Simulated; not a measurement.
# HBr2 (doublet): one geometry, many settings at distance Br1–H2 along a hydrogen transfer = 1.321 Å

Aim: run HBr2 (doublet) at one geometry under a spread of methods and options, and see what each costs and gives.

Computed with an electronic-structure code, Gaussian basis. Level: the settings change from run to run.

17 further runs of the same task are left out: 1 for a mislabelled method, 15 that didn't finish, 1 set aside as unsound or not needed.

## 1. The geometry

The geometry derives from fragments relaxed apart (PBE0/def2-TZVP) and kept rigid, so it is no stationary point. A hydrogen atom is moved between rigid fragments. No spin-orbit coupling is included. The filled d shell of Br may be among the frozen orbitals whatever the setting's name suggests; the logs give the count.

3 atoms, charge 0, spin multiplicity 2.

Atoms are counted from 1 here; the program's logs count them from 0.

Bond lengths: Br1–H2 1.321 Å.

Geometry (Å):

```xyz
3
Br2H
Br    0.0000    0.0000   -1.6970
H     0.0000    0.0000   -0.3760
Br    0.0000    0.0000    2.0730
```

## 2. MRCISD+Q(relaxed)(7,4)/STO-3G

Input file in.yaml:

```yaml
crystal:
  periodic: [false, false, false]
  atoms:
    - {symbol: Br, position_ang: [0.000000, 0.000000, -1.697000]}
    - {symbol: H, position_ang: [0.000000, 0.000000, -0.376000]}
    - {symbol: Br, position_ang: [0.000000, 0.000000, 2.073000]}
basis:
  gaussian: {orbitals: STO-3G, point_charges: [{charge: 0.50, position_ang: [3.256, 0.483, 0.562]}]}
magnetization: {spin_polarized: false, initial_magnetization: 1}
correlation: {method: fic_mrcisd_q_relaxed, electrons: valence, active_space: {window: {electrons: 7, orbitals: 4}}}
```

Started as:

```
dft run in.yaml --threads 1 --pin off --events-out ev --progress --plain --max-ram 2393MiB
```

The log of the run:

```text
Functional definition: HF
  name "HF"
  cite "Fock, Z. Phys. 61, 126 (1930) doi:10.1007/BF01340294"
  parent pbe
  exchange = exact_x
  correlation = 0
362 factors; integrals over basis functions are off by at most 1.5e-5 eV
mean field evaluation 1: about -138501.2855 eV, gradient 1.1e1 eV
mean field evaluation 2: about -138501.2926 eV, gradient 1.1e1 eV
mean field evaluation 4: about -138502.0075 eV, gradient 6.6e-1 eV
mean field evaluation 8: about -138502.0221 eV, gradient 6.0e-2 eV
mean field evaluation 16: about -138502.0947 eV, gradient 1.2e-3 eV
mean field evaluation 32: about -138502.0946 eV, gradient 1.7e-2 eV
mean field evaluation 64: about -138502.0379 eV, gradient 7.0e-2 eV
mean field -138502.09465010 eV, -5089.8580982995 hartree, gradient 6.9e-7 eV, S^2 0.750000; 9 other end points of the search recorded, 0 dependent functions left out
reference -138502.09465010 eV, -5089.8580982995 hartree; 36, 35 occupied and 1, 2 virtual orbitals, 362 factors
state -138502.09465010 eV, -5089.8580982995 hartree
contracted CI cycle   1: correlation 0.00000000 eV, 0.0000000000 hartree, residual 4.28e0 eV
contracted CI cycle   2: correlation -0.44527262 eV, -0.0163634669 hartree, residual 7.11e-1 eV
contracted CI cycle   3: correlation -0.45576404 eV, -0.0167490195 hartree, residual 1.14e-1 eV
contracted CI cycle   4: correlation -0.45599549 eV, -0.0167575252 hartree, residual 2.74e-2 eV
contracted CI cycle   5: correlation -0.45600380 eV, -0.0167578307 hartree, residual 3.28e-3 eV
contracted CI cycle   6: correlation -0.45600403 eV, -0.0167578389 hartree, residual 8.44e-4 eV
state -138502.09465010 eV, -5089.8580982995 hartree; corrected -138502.55612911 eV, -5089.8750573405 hartree
WARN: 3 active orbitals are nearly empty or full. The corrections depend on them more than the energy does, and are more stable in an active space without them
Total energy: -138502.55612911 eV, -5089.8750573405 hartree
```

Wall time 2.8 s (1 thread of Arm Neoverse V1, shared host).

From the report: 4 determinants; active occupations 2.00, 2.00, 2.00, 1.00. The report marks this result as in doubt.

## 3. BCCD(T) on UHF/cc-pVDZ

Input file in.yaml:

```yaml
crystal:
  periodic: [false, false, false]
  atoms:
    - {symbol: Br, position_ang: [0.000000, 0.000000, -1.697000]}
    - {symbol: H, position_ang: [0.000000, 0.000000, -0.376000]}
    - {symbol: Br, position_ang: [0.000000, 0.000000, 2.073000]}
basis:
  gaussian: {orbitals: cc-pVDZ}
magnetization: {spin_polarized: true, initial_magnetization: 1}
correlation: {method: bccd_t, electrons: outside_noble_gas}
output: {forces: true}
```

Launched as before.

The log of the run:

```text
Functional definition: HF
  name "HF"
  cite "Fock, Z. Phys. 61, 126 (1930) doi:10.1007/BF01340294"
  parent pbe
  exchange = exact_x
  correlation = 0
678 factors; integrals over basis functions are off by at most 1.2e-3 eV
mean field evaluation 1: about -140010.8470 eV, gradient 7.8e0 eV
mean field evaluation 2: about -140010.8476 eV, gradient 7.8e0 eV
mean field evaluation 4: about -140011.5353 eV, gradient 9.2e-1 eV
mean field evaluation 8: about -140011.5500 eV, gradient 7.7e-4 eV
mean field evaluation 16: about -140011.4561 eV, gradient 7.2e-2 eV
mean field evaluation 32: about -140011.4614 eV, gradient 5.6e-1 eV
mean field evaluation 64: about -140011.5471 eV, gradient 4.6e-2 eV
mean field evaluation 96: about -140011.4526 eV, gradient 6.1e-1 eV
mean field evaluation 128: about -140011.5500 eV, gradient 9.9e-4 eV
mean field evaluation 160: about -140011.5498 eV, gradient 1.1e-1 eV
mean field evaluation 192: about -140007.6173 eV, gradient 5.9e0 eV
mean field -140011.55001644 eV, -5145.3295598669 hartree, gradient 2.4e-6 eV, S^2 0.755822; 10 other end points of the search recorded, 0 dependent functions left out
determinant -140011.55001644 eV, -5145.3295598669 hartree, with singles and doubles -140018.31660085 eV, -5145.5782272574 hartree
determinant -140011.45622686 eV, -5145.3261131633 hartree, with singles and doubles -140018.23524284 eV, -5145.5752374059 hartree
determinant -140011.55001644 eV, -5145.3295598669 hartree, with singles and doubles -140018.31657619 eV, -5145.5782263512 hartree
determinant -140011.45622686 eV, -5145.3261131633 hartree, with singles and doubles -140018.23521454 eV, -5145.5752363656 hartree
28 core orbitals not correlated: weight in the atoms' cores, before any rotation towards them, 1.000 or more for the frozen orbitals, at most 0.000 for the correlated occupied ones
reference -140011.55001644 eV, -5145.3295598669 hartree; 8, 7 occupied and 23, 24 virtual orbitals, 678 factors
second order -5.99131422 eV of doubles, -0.00000000 eV of singles
cycle   1  -6.76433057 eV  change    2.2e-3 eV  update   7.9e-4
cycle   2  -6.76421639 eV  change    1.1e-4 eV  update   1.5e-4
cycle   3  -6.76420977 eV  change    6.6e-6 eV  update   5.5e-5
cycle   4  -6.76421649 eV  change   -6.7e-6 eV  update   1.3e-5
cycle   5  -6.76422004 eV  change   -3.6e-6 eV  update   4.2e-6
cycle   6  -6.76421959 eV  change    4.5e-7 eV  update   1.9e-6
cycle   7  -6.76421955 eV  change    4.0e-8 eV  update   1.0e-6
cycle   8  -6.76421960 eV  change   -5.0e-8 eV  update   3.2e-7
cycle   9  -6.76421959 eV  change    8.4e-9 eV  update   1.8e-7
cycle  10  -6.76421960 eV  change   -1.3e-8 eV  update   4.2e-8
perturbative correction -0.08524341 eV, -0.0031326377 hartree
the calculation of the forces begins
Total energy: -140018.39947945 eV, -5145.5812729900 hartree
Atom 0 at     0.000000     0.000000    -1.697000 Å, force    -0.000000     0.000000    -3.854503 eV/Å
Atom 1 at     0.000000     0.000000    -0.376000 Å, force     0.000000    -0.000000     3.458140 eV/Å
Atom 2 at     0.000000     0.000000     2.073000 Å, force     0.000000     0.000000     0.396363 eV/Å
Dipole moment:     0.000000     0.000000     0.326836 e Å
```

Run time: 20 s. Hardware: 1 thread of Arm Neoverse V1, shared host.

From the report: ⟨S²⟩ of the determinant 0.756 (pure doublet: 0.75); correlation -6.8495 eV; largest double amplitude 0.05.

## 4. CASSCF(1,4)/cc-pVDZ

Input file in.yaml:

```yaml
crystal:
  periodic: [false, false, false]
  atoms:
    - {symbol: Br, position_ang: [0.000000, 0.000000, -1.697000]}
    - {symbol: H, position_ang: [0.000000, 0.000000, -0.376000]}
    - {symbol: Br, position_ang: [0.000000, 0.000000, 2.073000]}
basis:
  gaussian: {orbitals: cc-pVDZ}
magnetization: {spin_polarized: false, initial_magnetization: 1}
hamiltonian: {pseudopotentials: {relativity: none}}
correlation: {active_space: {window: {electrons: 1, orbitals: 4}}}
```

Same command.

The log of the run:

```text
Functional definition: HF
  name "HF"
  cite "Fock, Z. Phys. 61, 126 (1930) doi:10.1007/BF01340294"
  parent pbe
  exchange = exact_x
  correlation = 0
678 factors; integrals over basis functions are off by at most 1.2e-3 eV
mean field evaluation 1: about -140010.8492 eV, gradient 9.8e0 eV
mean field evaluation 2: about -140010.8498 eV, gradient 9.8e0 eV
mean field evaluation 4: about -140011.4320 eV, gradient 1.2e0 eV
mean field evaluation 8: about -140011.4544 eV, gradient 3.2e-4 eV
mean field evaluation 16: about -140011.4544 eV, gradient 2.4e-6 eV
mean field evaluation 32: about -140011.4458 eV, gradient 5.6e-1 eV
mean field -140011.45436580 eV, -5145.3260447710 hartree, gradient 2.3e-6 eV, S^2 0.750000; 8 other end points of the search recorded, 0 dependent functions left out
reference -140011.45436580 eV, -5145.3260447710 hartree; 36, 35 occupied and 23, 24 virtual orbitals, 678 factors
state -140011.45436580 eV, -5145.3260447710 hartree
Total energy: -140011.45436580 eV, -5145.3260447710 hartree
```

Run time: 13 s. Hardware: 1 thread of Arm Neoverse V1, shared host.

From the report: 4 determinants; active occupations 1.00, 0.00, 0.00, 0.00. With so small a space the active step adds no correlation: the energy is the mean field's.

## 5. CASSCF(15,9)/cc-pVDZ

in.yaml, as its differences from that of step 4:

```diff
@@ -9,3 +9,2 @@
 magnetization: {spin_polarized: false, initial_magnetization: 1}
-hamiltonian: {pseudopotentials: {relativity: none}}
-correlation: {active_space: {window: {electrons: 1, orbitals: 4}}}
+correlation: {active_space: {window: {electrons: 15, orbitals: 9}}}
```

Same command.

The log of the run:

```text
Functional definition: HF
  name "HF"
  cite "Fock, Z. Phys. 61, 126 (1930) doi:10.1007/BF01340294"
  parent pbe
  exchange = exact_x
  correlation = 0
678 factors; integrals over basis functions are off by at most 1.2e-3 eV
mean field evaluation 1: about -140010.8492 eV, gradient 9.8e0 eV
mean field evaluation 2: about -140010.8498 eV, gradient 9.8e0 eV
mean field evaluation 4: about -140011.4320 eV, gradient 1.2e0 eV
mean field evaluation 8: about -140011.4544 eV, gradient 3.2e-4 eV
mean field evaluation 16: about -140011.4544 eV, gradient 2.4e-6 eV
mean field evaluation 32: about -140011.4458 eV, gradient 5.6e-1 eV
mean field -140011.45436580 eV, -5145.3260447710 hartree, gradient 2.3e-6 eV, S^2 0.750000; 8 other end points of the search recorded, 0 dependent functions left out
reference -140011.45436580 eV, -5145.3260447710 hartree; 36, 35 occupied and 23, 24 virtual orbitals, 678 factors
state -140011.88537795 eV, -5145.3418841753 hartree
Total energy: -140011.88537795 eV, -5145.3418841753 hartree
```

It took 37 s on 1 thread of Arm Neoverse V1, shared host.

From the report: 324 determinants; active occupations 2.00, 2.00, 2.00, 2.00, 2.00, 2.00, 1.98, 1.00, 0.02.

## 6. The runs in one table

Where basis and cores are those of an earlier UCCSDT(Q)/cc-pVDZ run (-140018.4196 eV), and the state is the same kind, the miss against it is given. † marks a result that the program doubts.

```
                                                  level         correlated  functions   energy (eV)  from UCCSDT(Q) (meV)   time
MRCISD+Q(relaxed)(7,4)/STO-3G (beside a point charge) †            valence         37  -138502.5561                        2.8 s
                                 BCCD(T) on UHF/cc-pVDZ  outside noble gas         59  -140018.3995                  20.2   20 s
                                    CASSCF(1,4)/cc-pVDZ                            59  -140011.4544                         13 s
                                   CASSCF(15,9)/cc-pVDZ                            59  -140011.8854                6534.3   37 s
```

## 7. Results

| quantity | value |
| --- | --- |
| runs | 4 |
| quickest | MRCISD+Q(relaxed)(7,4)/STO-3G (beside a point charge) †, 2.8 s |
| slowest | CASSCF(15,9)/cc-pVDZ, 37 s |

In words: Total energies in different bases, with other cores or another treatment of relativity can't be set against each other. CASSCF(15,9)/cc-pVDZ took 13 times as long as MRCISD+Q(relaxed)(7,4)/STO-3G (beside a point charge) †; the jobs differ in more than the method. Hartree-Fock, CASSCF and CASCI lack dynamic correlation by design.
